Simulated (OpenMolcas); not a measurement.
**Cm⁶⁺ among point charges: CASSCF levels and susceptibility**

Aim: the splitting of the states of Cm⁶⁺ in the field of 6 point charges, its lowest levels with spin-orbit coupling and its magnetic susceptibility.

Program: OpenMolcas 26.06. Level of theory: state-averaged CASSCF, spin-orbit coupling by RASSI with atomic mean-field integrals. These are calculated values, not measurements, unless marked.

## (1) The system

```
Species                           : Cm⁶⁺ (curium, Z = 96, 90 electrons)
Basis                             : ANO-RCC-VTZP [9s8p6d4f2g1h], 120 functions
Scalar Hamiltonian                : DKH2, point nucleus
Inactive shells                   : 1s 2s 2p 3s 3p 3d 4s 4p 4d 4f 5s 5p 5d 6s 6p
Active space                      : 4 electrons in 7 orbitals (5f)
Some configurations of this space : 5f4
Orbitals                          : optimised for the highest spin of each parity, averaged over all roots
```

Outer shells as boxes (Hund's rule):

5f4
```
5f [↑ ][↑ ][↑ ][↑ ][  ][  ][  ]
```

The ion sits among 6 point charges of -1 e arranged as an octahedron (Oh), 2.81 Å from the ion.

The work runs as a chain of OpenMolcas steps in one folder; each step below is one input file. Labels, J, g values, rates, χT and fits are worked out afterwards by a script from the matrices that RASSI stores. The input lists half of the charges; inversion (Group=XYZ) makes the rest.

## (2) One- and two-electron integrals

Contents of a.inp:

```
&GATEWAY
Coord
1

Cm 0.0 0.0 0.0
Basis=ANO-RCC-VTZP
Group=XYZ
NoMove
AngMom=0.0 0.0 0.0
AMFI
XField
3 Angstrom 0
2.810000 0.000000 0.000000 -1.000000
0.000000 2.810000 0.000000 -1.000000
0.000000 0.000000 2.810000 -1.000000
&SEWARD
```

Standard output:

```text
Basis set label: CM.ANO-RCC...9S8P6D4F2G1H.

      Electronic valence basis set:
      ------------------
      Associated Effective Charge  96.000000 au
      Associated Actual Charge     96.000000 au
      Nuclear Model: Point charge

      Shell  nPrim  nBasis  Cartesian Spherical Contaminant
         s      26       9        X
         p      23       8        X
         d      17       6                 X
         f      13       4                 X
         g       5       2                 X
         h       3       1                 X
                  Relativistic Douglas-Kroll-Hess integrals:
                    - DKH order of Hamiltonian: 2
                    - DKH order of Properties : 0
                  Atomic mean-field integrals
```

## (3) Reference wave functions, quintets of even parity, 35 roots

Contents of a.inp:

```
&RASSCF
FileOrb=start.orb
Symmetry=1
Spin=5
nActEl=4 0 0
Inactive=21 22
Ras2=0 7
CIRoot=35 35 1
SDav=35
CIMx=300
Iter=120 100
PrWF=0.3
OrbListing=Nothing
MaxOrb=0
>>> COPY $Project.JobIph JOB001
```

start.orb holds the contracted functions of the basis, ordered by shell, or the orbitals of the step before.

Standard output, shortened:

```text
[...]
      Number of active orbitals                  7
[...]
      Spin quantum number                      2.0
[...]
      Active orbitals                            0   7
[...]
      Number of CSFs                            35
      Number of root(s) required                35
[...]
      Convergence after  8 iterations
[...]
      Natural orbitals and occupation numbers for root  1
      sym 2:   0.567550   0.795537   0.500604   0.500604   0.500604   0.567550   0.567550
      Natural orbitals and occupation numbers for root  2
      sym 2:   0.220936   0.633412   0.891903   0.546682   0.411925   0.807466   0.487675
      Natural orbitals and occupation numbers for root  3
      sym 2:   0.670847   0.803815   0.933698   0.216583   0.356948   0.562384   0.455725
::    RASSCF root number  1 Total energy: -31190.77178295
::    RASSCF root number  2 Total energy: -31190.77171743
::    RASSCF root number  3 Total energy: -31190.77171743
[...]
::    RASSCF root number 27 Total energy: -31190.67646935
::    RASSCF root number 28 Total energy: -31190.67595854
::    RASSCF root number 29 Total energy: -31190.67595854
::    RASSCF root number 30 Total energy: -31190.67595854
```

## (4) CASSCF: triplets of even parity, 162 roots

Contents of a.inp:

```
&RASSCF
FileOrb=start.orb
Symmetry=1
Spin=3
nActEl=4 0 0
Inactive=21 22
Ras2=0 7
CIRoot=162 162 1
SDav=210
CIMx=300
Iter=120 100
PrWF=0.3
OrbListing=Nothing
MaxOrb=0
CIOnly
>>> COPY $Project.JobIph JOB002
```

Standard output, shortened:

```text
[...]
      Number of active orbitals                  7
[...]
      Spin quantum number                      1.0
[...]
      Active orbitals                            0   7
[...]
      Number of CSFs                           210
      Number of root(s) required               162
[...]
      Natural orbitals and occupation numbers for root  1
      sym 2:   0.589257   0.592321   0.562595   0.548859   0.569595   0.581204   0.556169
      Natural orbitals and occupation numbers for root  2
      sym 2:   0.564697   0.599566   0.549638   0.552667   0.552490   0.581198   0.599746
      Natural orbitals and occupation numbers for root  3
      sym 2:   0.562403   0.569480   0.589810   0.548551   0.593099   0.581205   0.555454
::    RASSCF root number  1 Total energy: -31190.69446189
::    RASSCF root number  2 Total energy: -31190.69446189
::    RASSCF root number  3 Total energy: -31190.69446189
[...]
::    RASSCF root number 27 Total energy: -31190.66691930
::    RASSCF root number 28 Total energy: -31190.66691930
::    RASSCF root number 29 Total energy: -31190.66691930
::    RASSCF root number 30 Total energy: -31190.66659957
```

CIOnly: the orbitals of an earlier block are kept, and only the CI is solved.

## (5) Reference wave functions, singlets of even parity, 162 roots

Contents of a.inp:

```
&RASSCF
FileOrb=start.orb
Symmetry=1
Spin=1
nActEl=4 0 0
Inactive=21 22
Ras2=0 7
CIRoot=162 162 1
SDav=196
CIMx=300
Iter=120 100
PrWF=0.3
OrbListing=Nothing
MaxOrb=0
CIOnly
>>> COPY $Project.JobIph JOB003
```

Standard output, shortened:

```text
[...]
      Number of active orbitals                  7
[...]
      Spin quantum number                      0.0
[...]
      Active orbitals                            0   7
[...]
      Number of CSFs                           196
      Number of root(s) required               162
[...]
      Natural orbitals and occupation numbers for root  1
      sym 2:   0.589059   0.523882   0.394204   0.694480   0.408936   0.754280   0.635159
      Natural orbitals and occupation numbers for root  2
      sym 2:   0.731587   0.425102   0.695238   0.418564   0.618299   0.609771   0.501439
      Natural orbitals and occupation numbers for root  3
      sym 2:   0.402973   0.530557   0.600732   0.397025   0.756210   0.623923   0.688579
::    RASSCF root number  1 Total energy: -31190.64774579
::    RASSCF root number  2 Total energy: -31190.64774579
::    RASSCF root number  3 Total energy: -31190.64774579
[...]
::    RASSCF root number 27 Total energy: -31190.62340854
::    RASSCF root number 28 Total energy: -31190.62313840
::    RASSCF root number 29 Total energy: -31190.62313840
::    RASSCF root number 30 Total energy: -31190.62313840
```

CIOnly: the orbitals of an earlier block are kept, and only the CI is solved.

## (6) State interaction with spin-orbit coupling

Contents of a.inp:

```
&RASSI
NrOfJobIphs=3 35 102 31
1 2 3 4 5 6 7 8 9 10 11 12 13 14 15 16 17 18 19 20 21 22 23 24 25 26 27
28 29 30 31 32 33 34 35
1 2 3 4 5 6 7 8 9 10 11 12 13 14 15 16 17 18 19 20 21 22 23 24 25 26 27
28 29 30 31 32 33 34 35 36 37 38 39 40 41 42 43 44 45 46 47 48 49 50 51
52 53 54 55 56 57 58 59 60 61 62 63 64 65 66 67 68 69 70 71 72 73 74 75
76 77 78 79 80 81 82 83 84 85 86 87 88 89 90 91 92 93 94 95 96 97 98 99
100 101 102
1 2 3 4 5 6 7 8 9 10 11 12 13 14 15 16 17 18 19 20 21 22 23 24 25 26 27
28 29 30 31
IphNames
JOB001
JOB002
JOB003
EJob
SpinOrbit
DIPRint=1.0
SOCoupling=1000.0
Subsets=2
Property=9
'ANGMOM' 1 'ANGMOM' 2 'ANGMOM' 3 'MLTPL  1' 1 'MLTPL  1' 2 'MLTPL  1' 3
'AMFI' 1 'AMFI' 2 'AMFI' 3
SOProperty=3
'ANGMOM' 1 'ANGMOM' 2 'ANGMOM' 3
```

Standard output:

```text
SPIN-FREE ENERGIES:
  (Shifted by EMIN (a.u.) =     -31190.7717829493)

 SF State       Relative EMIN(au)   Rel lowest level(eV)    D:o, cm**(-1)      L_eff

     1             0.0000000000        0.0000000000              0.0000         6.0
     2             0.0000655205        0.0017829044             14.3801         6.0
     3             0.0000655205        0.0017829044             14.3801         6.0
     4             0.0000655205        0.0017829044             14.3801         6.0
     5             0.0001223448        0.0033291706             26.8516         6.0
     6             0.0001223448        0.0033291706             26.8516         6.0
     7             0.0001223448        0.0033291706             26.8516         6.0
     8             0.0004932132        0.0134210137            108.2478         6.0
     9             0.0005090097        0.0138508588            111.7147         6.0
    10             0.0005090097        0.0138508588            111.7147         6.0
    11             0.0005090097        0.0138508588            111.7147         6.0
    12             0.0005157446        0.0140341262            113.1929         6.0
    13             0.0005157446        0.0140341262            113.1929         6.0
    14             0.0602756915        1.6401851226          13228.9852         3.0
    15             0.0606770645        1.6511070375          13317.0764         3.0
    16             0.0606770645        1.6511070375          13317.0764         3.0
    17             0.0606770645        1.6511070375          13317.0764         3.0
    18             0.0607646610        1.6534906602          13336.3016         0.0
    19             0.0610558833        1.6614152228          13400.2175         3.0
    20             0.0610558833        1.6614152228          13400.2175         3.0
    21             0.0610558833        1.6614152228          13400.2175         3.0
    36             0.0773210624        2.1040132942          16970.0117         7.0
    37             0.0773210624        2.1040132942          16970.0117         7.0
    38             0.0773210624        2.1040132942          16970.0117         7.0
    39             0.0773372366        2.1044534174          16973.5615         7.0
    40             0.0773372366        2.1044534174          16973.5615         7.0
    41             0.0773372366        2.1044534174          16973.5615         7.0
    42             0.0774297300        2.1069702897          16993.8614         7.0
    43             0.0774736558        2.1081655727          17003.5021         7.0
    44             0.0774736558        2.1081655727          17003.5021         7.0
    45             0.0774736558        2.1081655727          17003.5021         7.0
    46             0.0774946334        2.1087364016          17008.1061         7.0
    47             0.0774946334        2.1087364016          17008.1061         7.0
    48             0.0775223903        2.1094917049          17014.1980         7.0
    49             0.0775223903        2.1094917049          17014.1980         7.0
    50             0.0775223903        2.1094917049          17014.1980         7.0
    22             0.0948198218        2.5801787954          20810.5454         4.0
    24             0.0951014036        2.5878410259          20872.3455         4.0
    25             0.0951014036        2.5878410259          20872.3455         4.0
    23             0.0951014036        2.5878410259          20872.3455         4.0
Eigenvalues of complex Hamiltonian:
   -----------------------------------
  (Shifted by EMIN (a.u.) =     -31190.7717829493)

 SO State       Relative EMIN(au)   Rel lowest level(eV)    D:o, cm**(-1)     J-value

     1            -0.0856795085        0.0000000001              0.0000         3.5
     2            -0.0856795085        0.0000000002              0.0000         3.0
     3            -0.0856795085        0.0000000000              0.0000         3.0
     4            -0.0853530357        0.0088837753             71.6525         3.4
     5            -0.0853530358        0.0088837751             71.6525         3.0
     6            -0.0852677019        0.0112058280             90.3811         1.6
     7            -0.0852677019        0.0112058276             90.3811         3.8
     8            -0.0852677019        0.0112058282             90.3811         3.8
     9            -0.0851506940        0.0143897736            116.0614         3.2
    10            -0.0526356499        0.8991691995           7252.2887         3.7
    11            -0.0526356499        0.8991691994           7252.2887         4.1
    12            -0.0526356499        0.8991691993           7252.2887         4.2
    13            -0.0526048758        0.9000066057           7259.0428         4.4
    14            -0.0526048757        0.9000066062           7259.0428         3.6
    15            -0.0524614370        0.9039097716           7290.5240         4.4
    16            -0.0524614371        0.9039097715           7290.5240         3.7
    17            -0.0524614370        0.9039097717           7290.5240         3.9
    18            -0.0523903772        0.9058434078           7306.1198         3.7
    19            -0.0523903772        0.9058434083           7306.1198         3.5
    20            -0.0523903772        0.9058434079           7306.1198         4.7
    21            -0.0235070282        1.6917993742          13645.2822         4.8
    22            -0.0234840181        1.6924255103          13650.3323         4.9
    23            -0.0234840181        1.6924255104          13650.3323         4.6
    24            -0.0234840181        1.6924255101          13650.3323         4.9
    25            -0.0234566322        1.6931707183          13656.3428         5.5
    26            -0.0234566322        1.6931707186          13656.3428         4.4
    27            -0.0234566322        1.6931707185          13656.3428         4.5
    28            -0.0233696513        1.6955375896          13675.4329         4.8
    29            -0.0233334615        1.6965223641          13683.3757         5.7
    30            -0.0233334615        1.6965223643          13683.3757         5.7
    31            -0.0233334615        1.6965223640          13683.3757         2.3
    32            -0.0233236597        1.6967890864          13685.5269         4.5
    33            -0.0233236597        1.6967890860          13685.5269         5.1
    34            -0.0016431400        2.2867460805          18443.8510         5.4
    35            -0.0016431400        2.2867460803          18443.8510         6.0
    36            -0.0016431400        2.2867460805          18443.8510         5.4
    37            -0.0016223911        2.2873106870          18448.4048         5.8
    38            -0.0016223911        2.2873106869          18448.4048         5.4
    39            -0.0016093644        2.2876651632          18451.2639         5.9
    40            -0.0016093643        2.2876651633          18451.2639         6.0
    41            -0.0016093643        2.2876651633          18451.2639         4.9
Weights of the five most important spin-orbit-free states for each spin-orbit state.

 SO State  Total energy (au)           Spin-free states, spin, and weights
 -------------------------------------------------------------------------------------------------------
    1        -0.085680       3 2.0  0.1692    6 2.0  0.1462    1 2.0  0.1365    4 2.0  0.1060    5 2.0  0.0945
    2        -0.085680       7 2.0  0.1752    1 2.0  0.1365    4 2.0  0.1363    2 2.0  0.1164    3 2.0  0.1045
    3        -0.085680       2 2.0  0.1588    5 2.0  0.1513    1 2.0  0.1365    4 2.0  0.1149    6 2.0  0.0993
    4        -0.085353      10 2.0  0.1309    8 2.0  0.1298    4 2.0  0.0917    1 2.0  0.0781    3 2.0  0.0661
    5        -0.085353       8 2.0  0.1298    9 2.0  0.1174    2 2.0  0.0973   11 2.0  0.0923    1 2.0  0.0781
    6        -0.085268      11 2.0  0.2311   13 2.0  0.1690    8 2.0  0.0993    7 2.0  0.0704    5 2.0  0.0553
    7        -0.085268       9 2.0  0.2713   12 2.0  0.1652    8 2.0  0.0993    5 2.0  0.0771    6 2.0  0.0761
    8        -0.085268      10 2.0  0.2245    8 2.0  0.0993   12 2.0  0.0938   13 2.0  0.0863    7 2.0  0.0828
    9        -0.085151      13 2.0  0.1700   12 2.0  0.1700   10 2.0  0.1204   11 2.0  0.1204    9 2.0  0.1204
   10        -0.052636       3 2.0  0.2060    6 2.0  0.1911    7 2.0  0.1509   11 2.0  0.0785    5 2.0  0.0725
   11        -0.052636       2 2.0  0.2268    5 2.0  0.1902    7 2.0  0.1592   10 2.0  0.0767    6 2.0  0.0650
   12        -0.052636       4 2.0  0.2465    6 2.0  0.1583    5 2.0  0.1518    7 2.0  0.1043    9 2.0  0.0886
```

These steps took 87 s in all on 1 thread, shared host.

Spin-free states, with their symmetry labels:

| state | degeneracy | E (cm-1) | free-ion L (%) |
| --- | --- | --- | --- |
| 5A1 | 1 | 0 | I (100) |
| 5T1 | 3 | 14 | I (100) |
| 5T2 | 3 | 27 | I (100) |
| 5A2 | 1 | 108 | I (100) |
| 5T2 | 3 | 112 | I (100) |
| 5E | 2 | 113 | I (100) |
| 5A2 | 1 | 13229 | F (100) |
| 5T2 | 3 | 13317 | F (100) |
| 5A1 | 1 | 13336 | S (100) |
| 5T1 | 3 | 13400 | F (100) |
| 3T1 | 3 | 16970 | K (100) |
| 3T2 | 3 | 16974 | K (100) |
| 3A2 | 1 | 16994 | K (100) |
| 3T2 | 3 | 17004 | K (100) |
| 3E | 2 | 17008 | K (100) |
| 3T1 | 3 | 17014 | K (100) |
| 5A1 | 1 | 20811 | G (100) |
| 5T1 | 3 | 20872 | G (100) |
| 5E | 2 | 20919 | G (100) |
| 5T2 | 3 | 21031 | G (100) |
| 3T1 | 3 | 21513 | H (100) |
| 3E | 2 | 21532 | H (100) |
| 3T2 | 3 | 21646 | H (100) |
| 3T1 | 3 | 21686 | H (100) |

With spin-orbit coupling:

```json
{"E (cm-1)": "0.0", "Degeneracy": "3", "Label": "T2", "2S+1": "5", "J": "4.00", "abs mJ (%)": "3 (58)"}
{"E (cm-1)": "71.7", "Degeneracy": "2", "Label": "E", "2S+1": "5", "J": "4.00", "abs mJ (%)": "2 (50)"}
{"E (cm-1)": "90.4", "Degeneracy": "3", "Label": "T1", "2S+1": "5", "J": "4.00", "abs mJ (%)": "1 (58)"}
{"E (cm-1)": "116.1", "Degeneracy": "1", "Label": "A1", "2S+1": "5", "J": "4.00", "abs mJ (%)": "0 (58)"}
{"E (cm-1)": "7252", "Degeneracy": "3", "Label": "T1", "2S+1": "5", "J": "5.00", "abs mJ (%)": "3 (58)"}
{"E (cm-1)": "7259", "Degeneracy": "2", "Label": "E", "2S+1": "5", "J": "5.00", "abs mJ (%)": "2 (50)"}
{"E (cm-1)": "7291", "Degeneracy": "3", "Label": "T2", "2S+1": "5", "J": "5.00", "abs mJ (%)": "2 (33)"}
{"E (cm-1)": "7306", "Degeneracy": "3", "Label": "T1", "2S+1": "5", "J": "5.00", "abs mJ (%)": "5 (35)"}
{"E (cm-1)": "13645", "Degeneracy": "1", "Label": "A1", "2S+1": "5", "J": "6.00", "abs mJ (%)": "4 (87)"}
{"E (cm-1)": "13650", "Degeneracy": "3", "Label": "T1", "2S+1": "5", "J": "6.00", "abs mJ (%)": "4 (33)"}
{"E (cm-1)": "13656", "Degeneracy": "3", "Label": "T2", "2S+1": "5", "J": "6.00", "abs mJ (%)": "5 (40)"}
{"E (cm-1)": "13675", "Degeneracy": "1", "Label": "A2", "2S+1": "5", "J": "6.00", "abs mJ (%)": "2 (69)"}
{"E (cm-1)": "13683", "Degeneracy": "3", "Label": "T2", "2S+1": "5", "J": "6.00", "abs mJ (%)": "1 (54)"}
{"E (cm-1)": "13686", "Degeneracy": "2", "Label": "E", "2S+1": "5", "J": "6.00", "abs mJ (%)": "0 (44)"}
{"E (cm-1)": "18444", "Degeneracy": "3", "Label": "T1", "2S+1": "5", "J": "7.00", "abs mJ (%)": "5 (55)"}
{"E (cm-1)": "18448", "Degeneracy": "2", "Label": "E", "2S+1": "5", "J": "7.00", "abs mJ (%)": "4 (50)"}
{"E (cm-1)": "18451", "Degeneracy": "3", "Label": "T2", "2S+1": "5", "J": "7.00", "abs mJ (%)": "3 (49)"}
{"E (cm-1)": "18456", "Degeneracy": "1", "Label": "A2", "2S+1": "5", "J": "7.00", "abs mJ (%)": "2 (54)"}
{"E (cm-1)": "18473", "Degeneracy": "3", "Label": "T2", "2S+1": "5", "J": "7.00", "abs mJ (%)": "7 (33)"}
{"E (cm-1)": "18475", "Degeneracy": "3", "Label": "T1", "2S+1": "5", "J": "7.00", "abs mJ (%)": "7 (34)"}
{"E (cm-1)": "19227", "Degeneracy": "3", "Label": "T1", "2S+1": "5", "J": "1.00", "abs mJ (%)": "1 (67)"}
{"E (cm-1)": "19324", "Degeneracy": "2", "Label": "E", "2S+1": "5", "J": "2.07", "abs mJ (%)": "0 (48)"}
{"E (cm-1)": "19982", "Degeneracy": "3", "Label": "T2", "2S+1": "5", "J": "2.16", "abs mJ (%)": "1 (61)"}
{"E (cm-1)": "20724", "Degeneracy": "3", "Label": "T2", "2S+1": "3", "J": "3.93", "abs mJ (%)": "3 (56)"}
```

The table of states holds 24 of 70 computed; the rest, higher up, is left out.

Powder χT (cm³ K/mol): 0.66 at 2 K, 0.68 at 5 K, 0.71 at 10 K, 0.78 at 20 K, 0.93 at 50 K, 1.01 at 100 K, 1.03 at 150 K, 1.04 at 200 K, 1.04 at 250 K, 1.05 at 300 K.

Stevens parameters of the J = 4 multiplet, 116 cm⁻¹ wide (cm⁻¹): B40 = 3.700e-02, B44 = 1.850e-01, B60 = 4.866e-05, B64 = -1.022e-03.

Orbitals of the lowest block (energies include the constant potential of the surroundings):

| shell | space | energy (hartree) | mean occupation | ⟨r²⟩ (bohr²) |
| --- | --- | --- | --- | --- |
| 1s | inactive | -4727.7599 | 2.000 | 0.000203 |
| 2s | inactive | -908.4774 | 2.000 | 0.00336 |
| 2p | inactive | -751.9021 | 6.000 | 0.00305 |
| 3s | inactive | -237.4218 | 2.000 | 0.0219 |
| 3p | inactive | -193.6335 | 6.000 | 0.0237 |
| 3d | inactive | -154.5917 | 10.000 | 0.0201 |
| 4s | inactive | -65.2428 | 2.000 | 0.101 |
| 4p | inactive | -50.6638 | 6.000 | 0.117 |
| 4d | inactive | -35.6927 | 10.000 | 0.128 |
| 4f | inactive | -20.5418 | 14.000 | 0.124 |
| 5s | inactive | -16.8459 | 2.000 | 0.425 |
| 5p | inactive | -12.0927 | 6.000 | 0.531 |
| 5d | inactive | -6.8161 | 10.000 | 0.720 |
| 5f | RAS2 |  | 4.000 | 1.31 |
| 6s | inactive | -3.9678 | 2.000 | 1.89 |
| 6p | inactive | -2.5511 | 6.000 | 2.58 |

## (7) Summary of results

| quantity | value |
| --- | --- |
| method | CASSCF |
| spin-free ground state | 5A1, 1-fold in its orbital part |
| first state of the same spin within the active space | 5T1 at 14.4 cm⁻¹ |
| lowest level | 3-fold T2 |
| next level | 71.7 cm⁻¹ |
| χT at 300 K | 1.05 cm³ K/mol |
| effective moment at 300 K | 2.90 μB |

The spin-free ground state (5A1) comes to 100 % from free-ion I terms and keeps the highest spin of the shell. The triplets, singlets rest on orbitals optimised for another spin in at least one step, which raises them against the optimised states. Not all states of the active space went into the spin-orbit step. High states of lower spin are left out of the spin-orbit mixing, so the order of close 5f levels may be wrong. This is an electrostatic model: the charges have no orbitals.
